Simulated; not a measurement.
**MoP: stress in a strained cell**

MoP is deformed so: zz strain of +2 %. What stress and forces result, by LAPW, PAW and all-electron datasets made for the crystal?

Computed with an electronic-structure code (DFT PBEsol, scalar-relativistic, unless a step's input says otherwise).

### Step 1. The system as given

The structure is hexagonal, space group P-6m2 (No. 187). The conventional cell has a = 3.223 Å, b = 3.223 Å, c = 3.191 Å, α = 90.00°, β = 90.00°, γ = 120.00°. Mo (site symmetry -6m2) has 6 P at 2.45 Å as nearest neighbours. Around P (site symmetry -6m2) lie 6 Mo at 2.45 Å.

Structure file:

```cif
data_structure
_symmetry_space_group_name_H-M 'P 1'
_symmetry_Int_Tables_number 1
_cell_length_a 3.2230
_cell_length_b 3.2230
_cell_length_c 3.1910
_cell_angle_alpha 90.000
_cell_angle_beta 90.000
_cell_angle_gamma 120.000
_cell_volume 28.71
loop_
_atom_site_label
_atom_site_type_symbol
_atom_site_fract_x
_atom_site_fract_y
_atom_site_fract_z
_atom_site_occupancy
Mo1 Mo 0.00000 0.00000 0.00000 1
P1 P 0.33333 0.66667 0.50000 1
```

Atoms are numbered in the order of the input: Mo1, P2.

### Step 2. After the deformation

Space group P-6m2 before, P-6m2 after.

### Step 3. All-electron LAPW

The input, input.yaml:

```yaml
crystal:
  lattice:
    - [3.2230000535, 0.0, 0.0]
    - [-1.6115000268, 2.7911999227, 0.0]
    - [0.0, 0.0, 3.25482]
  atoms:
    - { symbol: Mo, position: [0.0, 0.0, 0.0] }
    - { symbol: P, position: [0.3333333333, 0.6666666667, 0.5] }
kpoints:
  mp_grid: { grid: [15, 15, 13] }
  band_path:
    path:
      - [0.0, 0.0, 0.0]
      - [0.5, 0.0, 0.0]
      - [0.3333333333, 0.3333333333, 0.0]
      - [0.0, 0.0, 0.0]
      - [0.0, 0.0, 0.5]
      - [0.5, 0.0, 0.5]
      - [0.3333333333, 0.3333333333, 0.5]
      - [0.0, 0.0, 0.5]
      - [0.5, 0.0, 0.5]
    npoints: 5
scf:
  occupations: { method: fermi_dirac, width: 0.08 }
hamiltonian:
  xc: pbesol
  pseudopotentials: { kind: all_electron, lapw: { basis_error: 0.00025 } }
output:
  forces: true
  stress: true
  eigenvalues: true
```

Run with:

```sh
$ dft run input.yaml --threads 1 --pin off --max-ram 3072MiB --backend cpu --events-out ev --progress --plain --runs-dir out
```

Standard output, cut to the lines that bear on the results:

```text
LAPW: plane waves up to 8.750 Å⁻¹, error target 2.5e-4 eV per atom; small_component_spin mean_spin; P in spheres of 1.114 Å, 13 of its electrons in bands, Dirac shells []; Mo in spheres of 1.358 Å, 30 of its electrons in bands, Dirac shells []
[...]
Pseudopotentials: kind: all_electron
Pseudopotential: Mo, LAPW, valence charge 30, Koelling and Harmon's equation, gaussian nucleus
Pseudopotential: P, LAPW, valence charge 13, Koelling and Harmon's equation, gaussian nucleus
Functional definition: PBEsol
[...]
Crystal: 2 atoms, lattice volume = 29.280 Å³
Basis set: ecut = 291.71170019099566 eV, 339 PW (Γ), exchange–correlation at level 2
Bands: 26, of which v1, the nominal top of the filled ones, is band 22 counted from 1 (21 counted from 0)
Symmetry: 12 space group operations
Space group: P-6m2 (ITA 187), of the structure as read, at distance tolerance 3.1e-5 Å
k-points: 189 of 2925 (time reversal used)
[...]
SCF iter   1: F=—  HF=-119415.160777 eV  |F-HF|=—  |Δ(HF+E_count)|=         —  Δρ=6.51e-2  dr2=1.63e0  ethr=3.78e-3  ⟨swp⟩=2.0  Hψ=31295  notcnv=0
[...]
the basis was enlarged: its passes take 1.4 MiB over the memory plan, 1 of 1 planned eigensolver slots
[...]
SCF iter   7: F=-119414.156417 eV  HF=-119414.156417 eV  |F-HF|=2.79e-9  |Δ(HF+E_count)|=   2.46e-7  Δρ=5.25e-6  dr2=7.56e-9  ethr=1.03e-9  ⟨swp⟩=2.0  Hψ=14349  notcnv=0
[...]
NSCF: frozen V_eff on 41 k-points
SCF converged after 7 iterations
Free energy (F): -119414.156417 eV
[...]
E sigma→0 (E₀):  -119414.147181 eV
Entropy (-TS):   -0.018472 eV (-9.236 meV/atom)
Fermi energy:    18.691956 eV
[...]
--- Forces (eV/Å), atoms counted from 1 ---
  atom   1  Mo    -0.00000000    -0.00000000     0.00000000
  atom   2  P      0.00000000    -0.00000000     0.00000000
[...]
--- Stress (GPa, compression-positive) ---
       -6.098399      -0.000000       0.000000
        0.000000      -6.098399       0.000000
        0.000000       0.000000     -13.522486
  P = ⅓ Tr σ = -8.5731 GPa (-85.731 kbar)
--- Band table (eV; the first three rows and the last of 189) ---
[...]
```

Run time: 31 s. Hardware: 1 thread of Intel Xeon 6975P-C (Granite Rapids), shared host; peak memory 0.62 GiB.

Result: pressure -8.57 GPa; no gap.

### Step 4. Frozen-core PAW

The input, input.yaml:

```yaml
crystal:
  lattice:
    - [3.2230000535, 0.0, 0.0]
    - [-1.6115000268, 2.7911999227, 0.0]
    - [0.0, 0.0, 3.25482]
  atoms:
    - { symbol: Mo, position: [0.0, 0.0, 0.0] }
    - { symbol: P, position: [0.3333333333, 0.6666666667, 0.5] }
kpoints:
  mp_grid: { grid: [15, 15, 13] }
scf:
  occupations: { method: fermi_dirac, width: 0.08 }
hamiltonian:
  xc: pbesol
  pseudopotentials: { kind: paw }
output:
  forces: true
  stress: true
  eigenvalues: true
  efg: { contact_densities: true }
```

Run with:

```sh
$ dft run input.yaml --threads 1 --pin off --max-ram 3072MiB --backend cpu --events-out ev --progress --plain --runs-dir out
```

Standard output, cut to the lines that bear on the results:

```text
Mo: output.efg is read without spin–orbit coupling, which moves field gradients at and beside such atoms by some per cent and up to a factor of two; PAW files take it under magnetization.noncollinear and magnetization.spin_orbit
[...]
Pseudopotentials: kind: paw
Pseudopotential: Mo, paw, valence charge 14, recommended cutoff 420 eV (normal)
Pseudopotential: P, paw, valence charge 5, recommended cutoff 420 eV (normal)
[... 1 set-up line as earlier in the session ...]
[...]
Crystal: 2 atoms, lattice volume = 29.280 Å³
Basis set: ecut = 420 eV, 587 PW (Γ), exchange–correlation on 48×48×48 points (8 copies of the dense FFT grid, shifted against one another)
Bands: 14, of which v1, the nominal top of the filled ones, is band 10 counted from 1 (9 counted from 0)
[... 2 set-up lines as earlier in the session ...]
[...]
--- Forces (eV/Å), atoms counted from 1 ---
  atom   1  Mo     0.00000000    -0.00000000     0.00000000
  atom   2  P      0.00000000    -0.00000000     0.00000000
[...]
--- Stress (GPa, compression-positive) ---
       -6.122592      -0.000000       0.000000
       -0.000000      -6.122592       0.000000
        0.000000       0.000000     -13.560573
  P = ⅓ Tr σ = -8.6019 GPa (-86.019 kbar)
--- PAW observables at the nuclei: V_zz in 10²¹ V/m², potentials from the cell's mean, atoms counted from 1 ---
  atom   1  Mo V_zz =    +1.678483   η = 0.0000   by run symmetry: allowed
            electrostatic potential = -6357.919314 V   contact ρ = 594295.606481 e/Å³
  atom   2  P  V_zz =    -0.801724   η = 0.0000   by run symmetry: allowed
            electrostatic potential = -1503.286570 V   contact ρ = 15960.365306 e/Å³
--- Band table (eV; the first three rows and the last of 189) ---
  k-point 0: bands = ["-44.3752", "-18.5705", "-18.3255", "-18.3255", "2.9591", "12.6428", "13.6443", "13.6443", "15.8136", "17.0037", "17.0037", "20.7960", "20.7960", "22.3345"]
[...]
```

Run time: 3.8 s. Hardware: 1 thread of Intel Xeon 6975P-C (Granite Rapids), shared host; peak memory 0.45 GiB.

Read from it: pressure -8.60 GPa; no gap; Vzz Mo1 1.68 (η = 0.00), P2 -0.80 (η = 0.00) (10²¹ V/m²).

### Step 5. Datasets made for this crystal

input.yaml: that of step 4 with these lines changed.

```diff
@@ -14,3 +14,3 @@
   xc: pbesol
-  pseudopotentials: { kind: paw }
+  pseudopotentials: { kind: all_electron, datasets: crystal }
 output:
```

Run with:

```sh
$ dft run input.yaml --threads 1 --pin off --max-ram 3072MiB --backend cpu --events-out ev --progress --plain --runs-dir out
```

Standard output, cut to the lines that bear on the results:

```text
[...]
band count auto-derived: 11 (N_el = 11.0; filled up to band 6; 10 by the electrons, moments and atoms)
Mo: output.efg is read without spin–orbit coupling, which moves field gradients at and beside such atoms by some per cent and up to a factor of two; PAW files take it under magnetization.noncollinear and magnetization.spin_orbit
[...]
[... 1 set-up line as earlier in the session ...]
Pseudopotential: Mo, paw, valence charge 14, recommended cutoff 300 eV (normal), Koelling and Harmon's equation, gaussian nucleus
Pseudopotential: P, paw, valence charge 5, recommended cutoff 300 eV (normal), Koelling and Harmon's equation, gaussian nucleus
[... 1 set-up line as earlier in the session ...]
[...]
Crystal: 2 atoms, lattice volume = 29.280 Å³
Basis set: ecut = 300 eV, 339 PW (Γ), exchange–correlation on 40×40×40 points (8 copies of the dense FFT grid, shifted against one another)
[...]
--- Forces (eV/Å), atoms counted from 1 ---
  atom   1  Mo     0.00000000    -0.00000000     0.00000000
  atom   2  P      0.00000000    -0.00000000     0.00000000
[...]
--- Stress (GPa, compression-positive) ---
       -6.095645      -0.000000       0.000000
       -0.000000      -6.095645       0.000000
        0.000000       0.000000     -13.516747
  P = ⅓ Tr σ = -8.5693 GPa (-85.693 kbar)
  It holds what live shells' own plane waves past their cutoff add
--- PAW observables at the nuclei: V_zz in 10²¹ V/m², potentials from the cell's mean, atoms counted from 1 ---
  atom   1  Mo V_zz =    +1.628973   η = 0.0000   by run symmetry: allowed
            electrostatic potential = -6356.143665 V   contact ρ = 594344.100597 e/Å³
  atom   2  P  V_zz =    -0.812525   η = 0.0000   by run symmetry: allowed
            electrostatic potential = -1501.845704 V   contact ρ = 15973.198560 e/Å³
--- Band table (eV; the first three rows and the last of 189) ---
  k-point 0: bands = ["4.8811", "14.5657", "15.5668", "15.5668", "17.7344", "18.9280", "18.9280", "22.7189", "22.7189"]
[...]
```

Wall time 13 s (1 thread of Intel Xeon 6975P-C (Granite Rapids), shared host); peak memory 0.69 GiB.

In short: pressure -8.57 GPa; no gap; Vzz Mo1 1.63 (η = 0.00), P2 -0.81 (η = 0.00) (10²¹ V/m²).

### Step 6. Stress and forces compared

Stress (GPa, compression positive):

| method | xx | yy | zz | yz | xz | xy |
| --- | --- | --- | --- | --- | --- | --- |
| LAPW | -6.10 | -6.10 | -13.52 | 0.00 | 0.00 | 0.00 |
| PAW | -6.12 | -6.12 | -13.56 | 0.00 | 0.00 | 0.00 |
| crystal datasets | -6.10 | -6.10 | -13.52 | 0.00 | 0.00 | 0.00 |

| method | pressure (GPa) | Vzz Mo1 (10²¹ V/m²) | Vzz P2 (10²¹ V/m²) | SCF cycles, all passes |
| --- | --- | --- | --- | --- |
| LAPW | -8.57 | – | – | 7 |
| PAW | -8.60 | 1.68 | -0.80 | 6 |
| crystal datasets | -8.57 | 1.63 | -0.81 | 9 |

### Step 7. What came out

| quantity | value |
| --- | --- |
| pressure | LAPW -8.57, PAW -8.60, crystal datasets -8.57 GPa |
| largest shear or deviatoric stress (LAPW) | 4.95 GPa |

The largest part of the stress beyond the pressure is 4.95 GPa in size, in the zz component; the atoms are carried along and not relaxed. No run of the undeformed cell stands beside it, so the pressure holds what the given cell had before the change. PAW: stress within 0.04 GPa of LAPW. Crystal datasets: stress within 0.01 GPa of LAPW.
